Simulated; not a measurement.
**GaPNH (singlet): B2PLYP, RKS PBE0, RPA-PBE over vertical spin and charge gaps and displaced geometries, cc-pVDZ**

Aim: run GaPNH (singlet) with these functionals over vertical spin and charge gaps and displaced geometries, and hold them against the top wave-function level at the same points.

Computed with an electronic-structure code, Gaussian basis. Level: cc-pVDZ, all electrons in the functionals, frozen cores in the correlation of double hybrids and RPA.

The runs, in order: B2PLYP, RKS PBE0, RPA-PBE, at charge 0, singlet; charge 0, triplet; charge 1, doublet; displaced geometry v1; displaced geometry v2 (not every functional at every point).

30 further runs of the same task are left out: 2 for a known fault of the program, 15 that didn't finish, 13 set aside as unsound or not needed. Runs told in other sessions of the task aren't counted.

## 1. The system

The geometry is a PBE0/def2-TZVP stationary point (not a proven minimum). No spin-orbit coupling is included. The filled d shell of Ga may be among the frozen orbitals whatever the setting's name suggests.

4 atoms, charge 0, spin multiplicity 1.

Atoms are counted from 1 here; the program's logs count them from 0.

Bond lengths: N1–Ga2 1.759 Å, Ga2–P3 2.173 Å, P3–H4 1.428 Å. Angles: N1–Ga2–P3 178.5°, Ga2–P3–H4 88.7°.

No dispersion term is added.

The geometry shown and the zero of energy belong to the point charge 0, singlet. The yardstick, UCCSD(T), and other wave-function levels (R restricted, U unrestricted, valence and pair active spaces) come from earlier runs.

## 2. B2PLYP, charge 0, singlet

Input file in.yaml:

```yaml
crystal:
  periodic: [false, false, false]
  atoms:
    - {symbol: N, position_ang: [0.000000, 0.026072, 2.146840]}
    - {symbol: Ga, position_ang: [0.000000, 0.007473, 0.387461]}
    - {symbol: P, position_ang: [0.000000, -0.072718, -1.784262]}
    - {symbol: H, position_ang: [0.000000, 1.355358, -1.805429]}
basis:
  gaussian: {orbitals: cc-pVDZ}
magnetization: {spin_polarized: true, initial_magnetization: 0}
hamiltonian: {xc: {name: B2PLYP}}
correlation: {electrons: outside_noble_gas}
```

Started as:

```console
$ dft run in.yaml --threads 1 --pin off --events-out ev --progress --plain --max-ram 2393MiB
```

The log of the run:

```text
Functional definition: B2PLYP
  name "B2PLYP"
  cite "Grimme, J. Chem. Phys. 124, 034108 (2006) doi:10.1063/1.2148954"
  cite "Becke, Phys. Rev. A 38, 3098 (1988) doi:10.1103/PhysRevA.38.3098"
  cite "Lee, Yang & Parr, Phys. Rev. B 37, 785 (1988) doi:10.1103/PhysRevB.37.785"
  parameter a = 0.53
  parameter c = 0.27
  exchange = (1 - a)*b88_x + a*exact_x
  correlation = (1 - c)*lyp_c + c*(mp2_os + mp2_ss)
698 factors; integrals over basis functions are off by at most 9.6e-4 eV
mean field evaluation 1: about -63124.6654 eV, gradient 5.7e1 eV
mean field evaluation 2: about -63124.6891 eV, gradient 5.7e1 eV
mean field evaluation 4: about -63144.1052 eV, gradient 2.4e1 eV
mean field evaluation 8: about -63147.6541 eV, gradient 7.7e-1 eV
mean field evaluation 16: about -63147.6644 eV, gradient 3.7e-4 eV
mean field evaluation 32: about -63148.6949 eV, gradient 2.0e0 eV
mean field evaluation 64: about -63148.8407 eV, gradient 1.6e-1 eV
mean field evaluation 96: about -63147.4790 eV, gradient 9.5e0 eV
mean field evaluation 128: about -63148.7940 eV, gradient 1.4e0 eV
mean field evaluation 160: about -63126.9813 eV, gradient 2.6e1 eV
mean field -63148.84453532 eV, -2320.6772328489 hartree, gradient 3.6e-6 eV, S^2 1.125068; 11 other end points of the search recorded, 0 dependent functions left out
20 core orbitals not correlated: weight in the atoms' cores, before any rotation towards them, 0.935 or more for the frozen orbitals, at most 0.060 for the correlated occupied ones
reference -63148.84467080 eV, -2320.6772378278 hartree; 7, 7 occupied and 37, 37 virtual orbitals, 698 factors
second order -10.11572196 eV of doubles, -0.00000000 eV of singles
Total energy: -63151.57591574 eV, -2320.7776092277 hartree
```

Wall time 36 s (1 thread of Arm Neoverse V1, shared host).

From the report: ⟨S²⟩ of the determinant 1.125 (pure singlet: 0.00). The determinant of B2PLYP (⟨S²⟩ 1.13) is far from a pure spin state, so its energy mixes those of several spin states; that is harmless only where they are near-degenerate.

## 3. B2PLYP, charge 0, triplet

in.yaml: that of step 2 with these lines changed.

```diff
@@ -9,3 +9,3 @@
   gaussian: {orbitals: cc-pVDZ}
-magnetization: {spin_polarized: true, initial_magnetization: 0}
+magnetization: {spin_polarized: true, initial_magnetization: 2}
 hamiltonian: {xc: {name: B2PLYP}}
```

Same command.

The log of the run:

```text
Functional definition: B2PLYP
  name "B2PLYP"
  cite "Grimme, J. Chem. Phys. 124, 034108 (2006) doi:10.1063/1.2148954"
  cite "Becke, Phys. Rev. A 38, 3098 (1988) doi:10.1103/PhysRevA.38.3098"
  cite "Lee, Yang & Parr, Phys. Rev. B 37, 785 (1988) doi:10.1103/PhysRevB.37.785"
  parameter a = 0.53
  parameter c = 0.27
  exchange = (1 - a)*b88_x + a*exact_x
  correlation = (1 - c)*lyp_c + c*(mp2_os + mp2_ss)
698 factors; integrals over basis functions are off by at most 9.6e-4 eV
mean field evaluation 1: about -63142.1017 eV, gradient 3.4e1 eV
mean field evaluation 2: about -63142.1256 eV, gradient 3.3e1 eV
mean field evaluation 4: about -63148.4593 eV, gradient 5.6e0 eV
mean field evaluation 8: about -63149.1641 eV, gradient 1.7e0 eV
mean field evaluation 16: about -63149.2991 eV, gradient 4.7e-2 eV
mean field evaluation 32: about -63149.2992 eV, gradient 4.8e-6 eV
mean field evaluation 64: about -63114.3979 eV, gradient 4.1e1 eV
mean field evaluation 96: about -63148.6783 eV, gradient 6.2e-1 eV
mean field -63149.29920907 eV, -2320.6939418009 hartree, gradient 4.8e-6 eV, S^2 2.132534; 9 other end points of the search recorded, 0 dependent functions left out
20 core orbitals not correlated: weight in the atoms' cores, before any rotation towards them, 0.841 or more for the frozen orbitals, at most 0.152 for the correlated occupied ones
reference -63149.29934379 eV, -2320.6939467516 hartree; 8, 6 occupied and 36, 38 virtual orbitals, 698 factors
second order -9.57910208 eV of doubles, -0.00000000 eV of singles
Total energy: -63151.88570135 eV, -2320.7889936390 hartree
```

Wall time 18 s (1 thread of Arm Neoverse V1, shared host).

From the report: ⟨S²⟩ of the determinant 2.133 (pure triplet: 2.00).

From charge 0, singlet: -0.310 eV.

## 4. B2PLYP, charge 1, doublet

in.yaml: that of step 3 with these lines changed.

```diff
@@ -9,3 +9,4 @@
   gaussian: {orbitals: cc-pVDZ}
-magnetization: {spin_polarized: true, initial_magnetization: 2}
+total_charge: 1
+magnetization: {spin_polarized: true, initial_magnetization: 1}
 hamiltonian: {xc: {name: B2PLYP}}
```

The command is unchanged.

The log of the run:

```text
Functional definition: B2PLYP
  name "B2PLYP"
  cite "Grimme, J. Chem. Phys. 124, 034108 (2006) doi:10.1063/1.2148954"
  cite "Becke, Phys. Rev. A 38, 3098 (1988) doi:10.1103/PhysRevA.38.3098"
  cite "Lee, Yang & Parr, Phys. Rev. B 37, 785 (1988) doi:10.1103/PhysRevB.37.785"
  parameter a = 0.53
  parameter c = 0.27
  exchange = (1 - a)*b88_x + a*exact_x
  correlation = (1 - c)*lyp_c + c*(mp2_os + mp2_ss)
698 factors; integrals over basis functions are off by at most 9.6e-4 eV
mean field evaluation 1: about -63097.8278 eV, gradient 7.5e1 eV
mean field evaluation 2: about -63097.8787 eV, gradient 7.5e1 eV
mean field evaluation 4: about -63129.0515 eV, gradient 2.5e1 eV
mean field evaluation 8: about -63138.7070 eV, gradient 5.7e0 eV
mean field evaluation 16: about -63141.1588 eV, gradient 2.7e0 eV
mean field evaluation 32: about -63141.5649 eV, gradient 8.2e-2 eV
mean field evaluation 64: about -63140.9777 eV, gradient 7.3e-2 eV
mean field evaluation 96: about -63140.9757 eV, gradient 1.0e-1 eV
mean field evaluation 128: about -63105.4374 eV, gradient 3.7e1 eV
mean field evaluation 160: about -63115.2215 eV, gradient 2.1e1 eV
mean field -63141.56514472 eV, -2320.4097201785 hartree, gradient 8.3e-6 eV, S^2 1.741286; 9 other end points of the search recorded, 0 dependent functions left out
20 core orbitals not correlated: weight in the atoms' cores, before any rotation towards them, 0.868 or more for the frozen orbitals, at most 0.125 for the correlated occupied ones
reference -63141.56528039 eV, -2320.4097251641 hartree; 7, 6 occupied and 37, 38 virtual orbitals, 698 factors
second order -7.93785003 eV of doubles, -0.00000000 eV of singles
Total energy: -63143.70849990 eV, -2320.4884870283 hartree
```

Run time: 31 s. Hardware: 1 thread of Arm Neoverse V1, shared host.

From the report: ⟨S²⟩ of the determinant 1.741 (pure doublet: 0.75). The determinant of B2PLYP (⟨S²⟩ 1.74) is far from a pure spin state, so its energy mixes those of several spin states; that is harmless only where they are near-degenerate.

From charge 0, singlet: +7.867 eV.

## 5. B2PLYP, displaced geometry v1

Input file in.yaml:

```yaml
crystal:
  periodic: [false, false, false]
  atoms:
    - {symbol: N, position_ang: [0.002337, -0.304819, 2.432908]}
    - {symbol: Ga, position_ang: [0.001504, -0.339560, 0.662376]}
    - {symbol: P, position_ang: [0.049468, -0.360441, -1.551960]}
    - {symbol: H, position_ang: [-0.053309, 1.004820, -1.543325]}
basis:
  gaussian: {orbitals: cc-pVDZ}
magnetization: {spin_polarized: true, initial_magnetization: 0}
hamiltonian: {xc: {name: B2PLYP}}
correlation: {electrons: outside_noble_gas}
```

Launched as before.

The log of the run:

```text
Functional definition: B2PLYP
  name "B2PLYP"
  cite "Grimme, J. Chem. Phys. 124, 034108 (2006) doi:10.1063/1.2148954"
  cite "Becke, Phys. Rev. A 38, 3098 (1988) doi:10.1103/PhysRevA.38.3098"
  cite "Lee, Yang & Parr, Phys. Rev. B 37, 785 (1988) doi:10.1103/PhysRevB.37.785"
  parameter a = 0.53
  parameter c = 0.27
  exchange = (1 - a)*b88_x + a*exact_x
  correlation = (1 - c)*lyp_c + c*(mp2_os + mp2_ss)
697 factors; integrals over basis functions are off by at most 1.2e-3 eV
mean field evaluation 1: about -63124.5512 eV, gradient 5.7e1 eV
mean field evaluation 2: about -63124.5563 eV, gradient 5.7e1 eV
mean field evaluation 4: about -63144.6345 eV, gradient 1.7e1 eV
mean field evaluation 8: about -63147.4209 eV, gradient 4.9e0 eV
mean field evaluation 16: about -63147.6051 eV, gradient 5.7e-3 eV
mean field evaluation 32: about -63148.7640 eV, gradient 1.0e-1 eV
mean field evaluation 64: about -63148.7643 eV, gradient 3.4e-4 eV
mean field evaluation 96: about -63148.7575 eV, gradient 2.3e-1 eV
mean field evaluation 128: about -63122.8704 eV, gradient 3.3e1 eV
mean field evaluation 160: about -63128.5530 eV, gradient 1.4e1 eV
mean field -63148.76433763 eV, -2320.6742856380 hartree, gradient 4.0e-6 eV, S^2 1.042489; 8 other end points of the search recorded, 0 dependent functions left out
20 core orbitals not correlated: weight in the atoms' cores, before any rotation towards them, 0.940 or more for the frozen orbitals, at most 0.053 for the correlated occupied ones
reference -63148.76447386 eV, -2320.6742906443 hartree; 7, 7 occupied and 37, 37 virtual orbitals, 697 factors
second order -10.54469117 eV of doubles, -0.00000000 eV of singles
Total energy: -63151.61154047 eV, -2320.7789184126 hartree
```

It took 24 s on 1 thread of Arm Neoverse V1, shared host.

From the report: ⟨S²⟩ of the determinant 1.042 (pure singlet: 0.00). The determinant of B2PLYP (⟨S²⟩ 1.04) is far from a pure spin state, so its energy mixes those of several spin states; that is harmless only where they are near-degenerate.

From charge 0, singlet: -0.036 eV.

## 6. B2PLYP, displaced geometry v2

Input file in.yaml:

```yaml
crystal:
  periodic: [false, false, false]
  atoms:
    - {symbol: N, position_ang: [0.123015, 0.028155, 2.138752]}
    - {symbol: Ga, position_ang: [-0.041859, 0.017930, 0.390967]}
    - {symbol: P, position_ang: [0.034761, -0.094685, -1.788937]}
    - {symbol: H, position_ang: [0.117870, 1.278121, -1.791890]}
basis:
  gaussian: {orbitals: cc-pVDZ}
magnetization: {spin_polarized: true, initial_magnetization: 0}
hamiltonian: {xc: {name: B2PLYP}}
correlation: {electrons: outside_noble_gas}
```

The command is unchanged.

The log of the run:

```text
Functional definition: B2PLYP
  name "B2PLYP"
  cite "Grimme, J. Chem. Phys. 124, 034108 (2006) doi:10.1063/1.2148954"
  cite "Becke, Phys. Rev. A 38, 3098 (1988) doi:10.1103/PhysRevA.38.3098"
  cite "Lee, Yang & Parr, Phys. Rev. B 37, 785 (1988) doi:10.1103/PhysRevB.37.785"
  parameter a = 0.53
  parameter c = 0.27
  exchange = (1 - a)*b88_x + a*exact_x
  correlation = (1 - c)*lyp_c + c*(mp2_os + mp2_ss)
697 factors; integrals over basis functions are off by at most 1.2e-3 eV
mean field evaluation 1: about -63124.7612 eV, gradient 5.7e1 eV
mean field evaluation 2: about -63124.7665 eV, gradient 5.7e1 eV
mean field evaluation 4: about -63144.9852 eV, gradient 1.7e1 eV
mean field evaluation 8: about -63147.5033 eV, gradient 3.7e0 eV
mean field evaluation 16: about -63147.6066 eV, gradient 3.7e-3 eV
mean field evaluation 32: about -63148.5534 eV, gradient 1.6e0 eV
mean field evaluation 64: about -63148.7039 eV, gradient 9.4e-4 eV
mean field evaluation 96: about -63148.6933 eV, gradient 4.9e-1 eV
mean field evaluation 128: about -63127.2524 eV, gradient 2.5e1 eV
mean field evaluation 160: about -63148.7940 eV, gradient 1.2e-1 eV
mean field -63148.79417437 eV, -2320.6753821179 hartree, gradient 2.8e-6 eV, S^2 1.127568; 15 other end points of the search recorded, 0 dependent functions left out
20 core orbitals not correlated: weight in the atoms' cores, before any rotation towards them, 0.934 or more for the frozen orbitals, at most 0.060 for the correlated occupied ones
reference -63148.79431051 eV, -2320.6753871210 hartree; 7, 7 occupied and 37, 37 virtual orbitals, 697 factors
second order -10.14488193 eV of doubles, -0.00000000 eV of singles
Total energy: -63151.53342863 eV, -2320.7760478553 hartree
```

Wall time 34 s (1 thread of Arm Neoverse V1, shared host).

From the report: ⟨S²⟩ of the determinant 1.128 (pure singlet: 0.00). The determinant of B2PLYP (⟨S²⟩ 1.13) is far from a pure spin state, so its energy mixes those of several spin states; that is harmless only where they are near-degenerate.

From charge 0, singlet: +0.042 eV.

## 7. RKS PBE0, charge 0, singlet

Input file in.yaml:

```yaml
crystal:
  periodic: [false, false, false]
  atoms:
    - {symbol: N, position_ang: [0.000000, 0.026072, 2.146840]}
    - {symbol: Ga, position_ang: [0.000000, 0.007473, 0.387461]}
    - {symbol: P, position_ang: [0.000000, -0.072718, -1.784262]}
    - {symbol: H, position_ang: [0.000000, 1.355358, -1.805429]}
basis:
  gaussian: {orbitals: cc-pVDZ}
hamiltonian: {xc: {name: PBE0}}
```

Launched as before.

The log of the run:

```text
Functional definition: PBE0
  name "PBE0"
  cite "Adamo & Barone, J. Chem. Phys. 110, 6158 (1999) doi:10.1063/1.478522"
  cite "Perdew, Burke & Ernzerhof, Phys. Rev. Lett. 77, 3865 (1996) doi:10.1103/PhysRevLett.77.3865"
  parent pbe
  parameter a = 0.25
  parameter kappa = 0.804
  parameter beta = 0.06672455060314922
  exchange = (1 - a)*pbe_x(kappa = kappa, mu = beta*pi^2/3) + a*exact_x
  correlation = pbe_c(beta = beta)
698 factors; integrals over basis functions are off by at most 9.6e-4 eV
mean field evaluation 1: about -63128.9589 eV, gradient 8.8e1 eV
mean field evaluation 2: about -62861.7473 eV, gradient 1.9e2 eV
mean field evaluation 4: about -63148.4420 eV, gradient 3.8e1 eV
mean field evaluation 8: about -63154.9721 eV, gradient 3.7e0 eV
mean field evaluation 16: about -63155.0674 eV, gradient 4.9e-3 eV
mean field -63155.06742680 eV, -2320.9059198926 hartree, gradient 2.7e-5 eV, S^2 0.000000; 1 other end points of the search recorded, 0 dependent functions left out
reference -63155.06745140 eV, -2320.9059207968 hartree; 27, 27 occupied and 37, 37 virtual orbitals, 698 factors
Total energy: -63155.06745140 eV, -2320.9059207968 hartree
```

Run time: 2.6 s. Hardware: 1 thread of Arm Neoverse V1, shared host.

## 8. RKS PBE0, displaced geometry v1

Input file in.yaml:

```yaml
crystal:
  periodic: [false, false, false]
  atoms:
    - {symbol: N, position_ang: [0.002337, -0.304819, 2.432908]}
    - {symbol: Ga, position_ang: [0.001504, -0.339560, 0.662376]}
    - {symbol: P, position_ang: [0.049468, -0.360441, -1.551960]}
    - {symbol: H, position_ang: [-0.053309, 1.004820, -1.543325]}
basis:
  gaussian: {orbitals: cc-pVDZ}
hamiltonian: {xc: {name: PBE0}}
```

Same command.

The log of the run:

```text
Functional definition: PBE0
  name "PBE0"
  cite "Adamo & Barone, J. Chem. Phys. 110, 6158 (1999) doi:10.1063/1.478522"
  cite "Perdew, Burke & Ernzerhof, Phys. Rev. Lett. 77, 3865 (1996) doi:10.1103/PhysRevLett.77.3865"
  parent pbe
  parameter a = 0.25
  parameter kappa = 0.804
  parameter beta = 0.06672455060314922
  exchange = (1 - a)*pbe_x(kappa = kappa, mu = beta*pi^2/3) + a*exact_x
  correlation = pbe_c(beta = beta)
697 factors; integrals over basis functions are off by at most 1.2e-3 eV
mean field evaluation 1: about -63128.8185 eV, gradient 8.8e1 eV
mean field evaluation 2: about -62857.3738 eV, gradient 1.8e2 eV
mean field evaluation 4: about -63147.1075 eV, gradient 4.1e1 eV
mean field evaluation 8: about -63154.6907 eV, gradient 8.6e0 eV
mean field evaluation 16: about -63155.0041 eV, gradient 6.3e-3 eV
mean field evaluation 32: about -63154.0279 eV, gradient 1.1e1 eV
mean field -63155.00415081 eV, -2320.9035945429 hartree, gradient 3.3e-5 eV, S^2 0.000000; 2 other end points of the search recorded, 0 dependent functions left out
reference -63155.00417537 eV, -2320.9035954454 hartree; 27, 27 occupied and 37, 37 virtual orbitals, 697 factors
Total energy: -63155.00417537 eV, -2320.9035954454 hartree
```

Wall time 3.6 s (1 thread of Arm Neoverse V1, shared host).

From charge 0, singlet: +0.063 eV.

## 9. RKS PBE0, displaced geometry v2

Input file in.yaml:

```yaml
crystal:
  periodic: [false, false, false]
  atoms:
    - {symbol: N, position_ang: [0.123015, 0.028155, 2.138752]}
    - {symbol: Ga, position_ang: [-0.041859, 0.017930, 0.390967]}
    - {symbol: P, position_ang: [0.034761, -0.094685, -1.788937]}
    - {symbol: H, position_ang: [0.117870, 1.278121, -1.791890]}
basis:
  gaussian: {orbitals: cc-pVDZ}
hamiltonian: {xc: {name: PBE0}}
```

Same command.

The log of the run:

```text
Functional definition: PBE0
  name "PBE0"
  cite "Adamo & Barone, J. Chem. Phys. 110, 6158 (1999) doi:10.1063/1.478522"
  cite "Perdew, Burke & Ernzerhof, Phys. Rev. Lett. 77, 3865 (1996) doi:10.1103/PhysRevLett.77.3865"
  parent pbe
  parameter a = 0.25
  parameter kappa = 0.804
  parameter beta = 0.06672455060314922
  exchange = (1 - a)*pbe_x(kappa = kappa, mu = beta*pi^2/3) + a*exact_x
  correlation = pbe_c(beta = beta)
697 factors; integrals over basis functions are off by at most 1.2e-3 eV
mean field evaluation 1: about -63129.0346 eV, gradient 8.8e1 eV
mean field evaluation 2: about -62862.1420 eV, gradient 1.9e2 eV
mean field evaluation 4: about -63148.0912 eV, gradient 3.9e1 eV
mean field evaluation 8: about -63154.8756 eV, gradient 4.9e0 eV
mean field evaluation 16: about -63155.0089 eV, gradient 8.4e-3 eV
mean field evaluation 32: about -63154.6813 eV, gradient 2.4e0 eV
mean field -63155.00892929 eV, -2320.9037701490 hartree, gradient 2.1e-5 eV, S^2 0.000000; 2 other end points of the search recorded, 0 dependent functions left out
reference -63155.00895388 eV, -2320.9037710524 hartree; 27, 27 occupied and 37, 37 virtual orbitals, 697 factors
Total energy: -63155.00895388 eV, -2320.9037710524 hartree
```

Wall time 3.5 s (1 thread of Arm Neoverse V1, shared host).

From charge 0, singlet: +0.058 eV.

## 10. RPA-PBE, charge 0, singlet

Input file in.yaml:

```yaml
crystal:
  periodic: [false, false, false]
  atoms:
    - {symbol: N, position_ang: [0.000000, 0.026072, 2.146840]}
    - {symbol: Ga, position_ang: [0.000000, 0.007473, 0.387461]}
    - {symbol: P, position_ang: [0.000000, -0.072718, -1.784262]}
    - {symbol: H, position_ang: [0.000000, 1.355358, -1.805429]}
basis:
  gaussian: {orbitals: cc-pVDZ}
magnetization: {spin_polarized: true, initial_magnetization: 0}
hamiltonian: {xc: {name: PBE}}
correlation: {method: rpa, electrons: outside_noble_gas}
```

Launched as before.

The log of the run:

```text
Functional definition: PBE
  name "PBE"
  cite "Perdew, Burke & Ernzerhof, Phys. Rev. Lett. 77, 3865 (1996) doi:10.1103/PhysRevLett.77.3865"
  parent pbe
  parameter kappa = 0.804
  parameter beta = 0.06672455060314922
  exchange = pbe_x(kappa = kappa, mu = beta*pi^2/3)
  correlation = pbe_c(beta = beta)
698 factors; integrals over basis functions are off by at most 9.6e-4 eV
mean field evaluation 1: about -63122.6138 eV, gradient 7.0e1 eV
mean field evaluation 2: about -63122.6139 eV, gradient 7.0e1 eV
mean field evaluation 4: about -63131.0265 eV, gradient 4.8e1 eV
mean field evaluation 8: about -63149.3622 eV, gradient 1.7e1 eV
mean field evaluation 16: about -63153.9498 eV, gradient 9.1e-5 eV
mean field evaluation 32: about -63154.3686 eV, gradient 1.2e0 eV
mean field evaluation 64: about -63154.3913 eV, gradient 2.4e-2 eV
mean field evaluation 96: about -63154.3914 eV, gradient 1.2e-2 eV
mean field evaluation 128: about -63154.3877 eV, gradient 8.2e-4 eV
mean field evaluation 160: about -63153.6295 eV, gradient 2.4e0 eV
mean field evaluation 192: about -63154.3877 eV, gradient 5.3e-3 eV
mean field evaluation 224: about -63152.7601 eV, gradient 3.8e-1 eV
mean field evaluation 256: about -63153.9977 eV, gradient 5.8e0 eV
mean field evaluation 288: about -63154.3912 eV, gradient 3.2e-2 eV
mean field evaluation 320: about -63154.1103 eV, gradient 1.8e0 eV
mean field evaluation 352: about -63119.2940 eV, gradient 3.6e1 eV
mean field -63154.39136952 eV, -2320.8810752459 hartree, gradient 1.4e-6 eV, S^2 0.967350; 23 other end points of the search recorded, 0 dependent functions left out
20 core orbitals not correlated: weight in the atoms' cores, before any rotation towards them, 0.867 or more for the frozen orbitals, at most 0.119 for the correlated occupied ones
reference -63097.57121958 eV, -2318.7929732498 hartree; 7, 7 occupied and 37, 37 virtual orbitals, 698 factors
Total energy: -63112.46579032 eV, -2319.3403386286 hartree
```

Wall time 53 s (1 thread of Arm Neoverse V1, shared host).

From the report: ⟨S²⟩ of the determinant 0.967 (pure singlet: 0.00). The determinant of RPA-PBE (⟨S²⟩ 0.97) is far from a pure spin state, so its energy mixes those of several spin states; that is harmless only where they are near-degenerate.

[end of part 1 of 2]
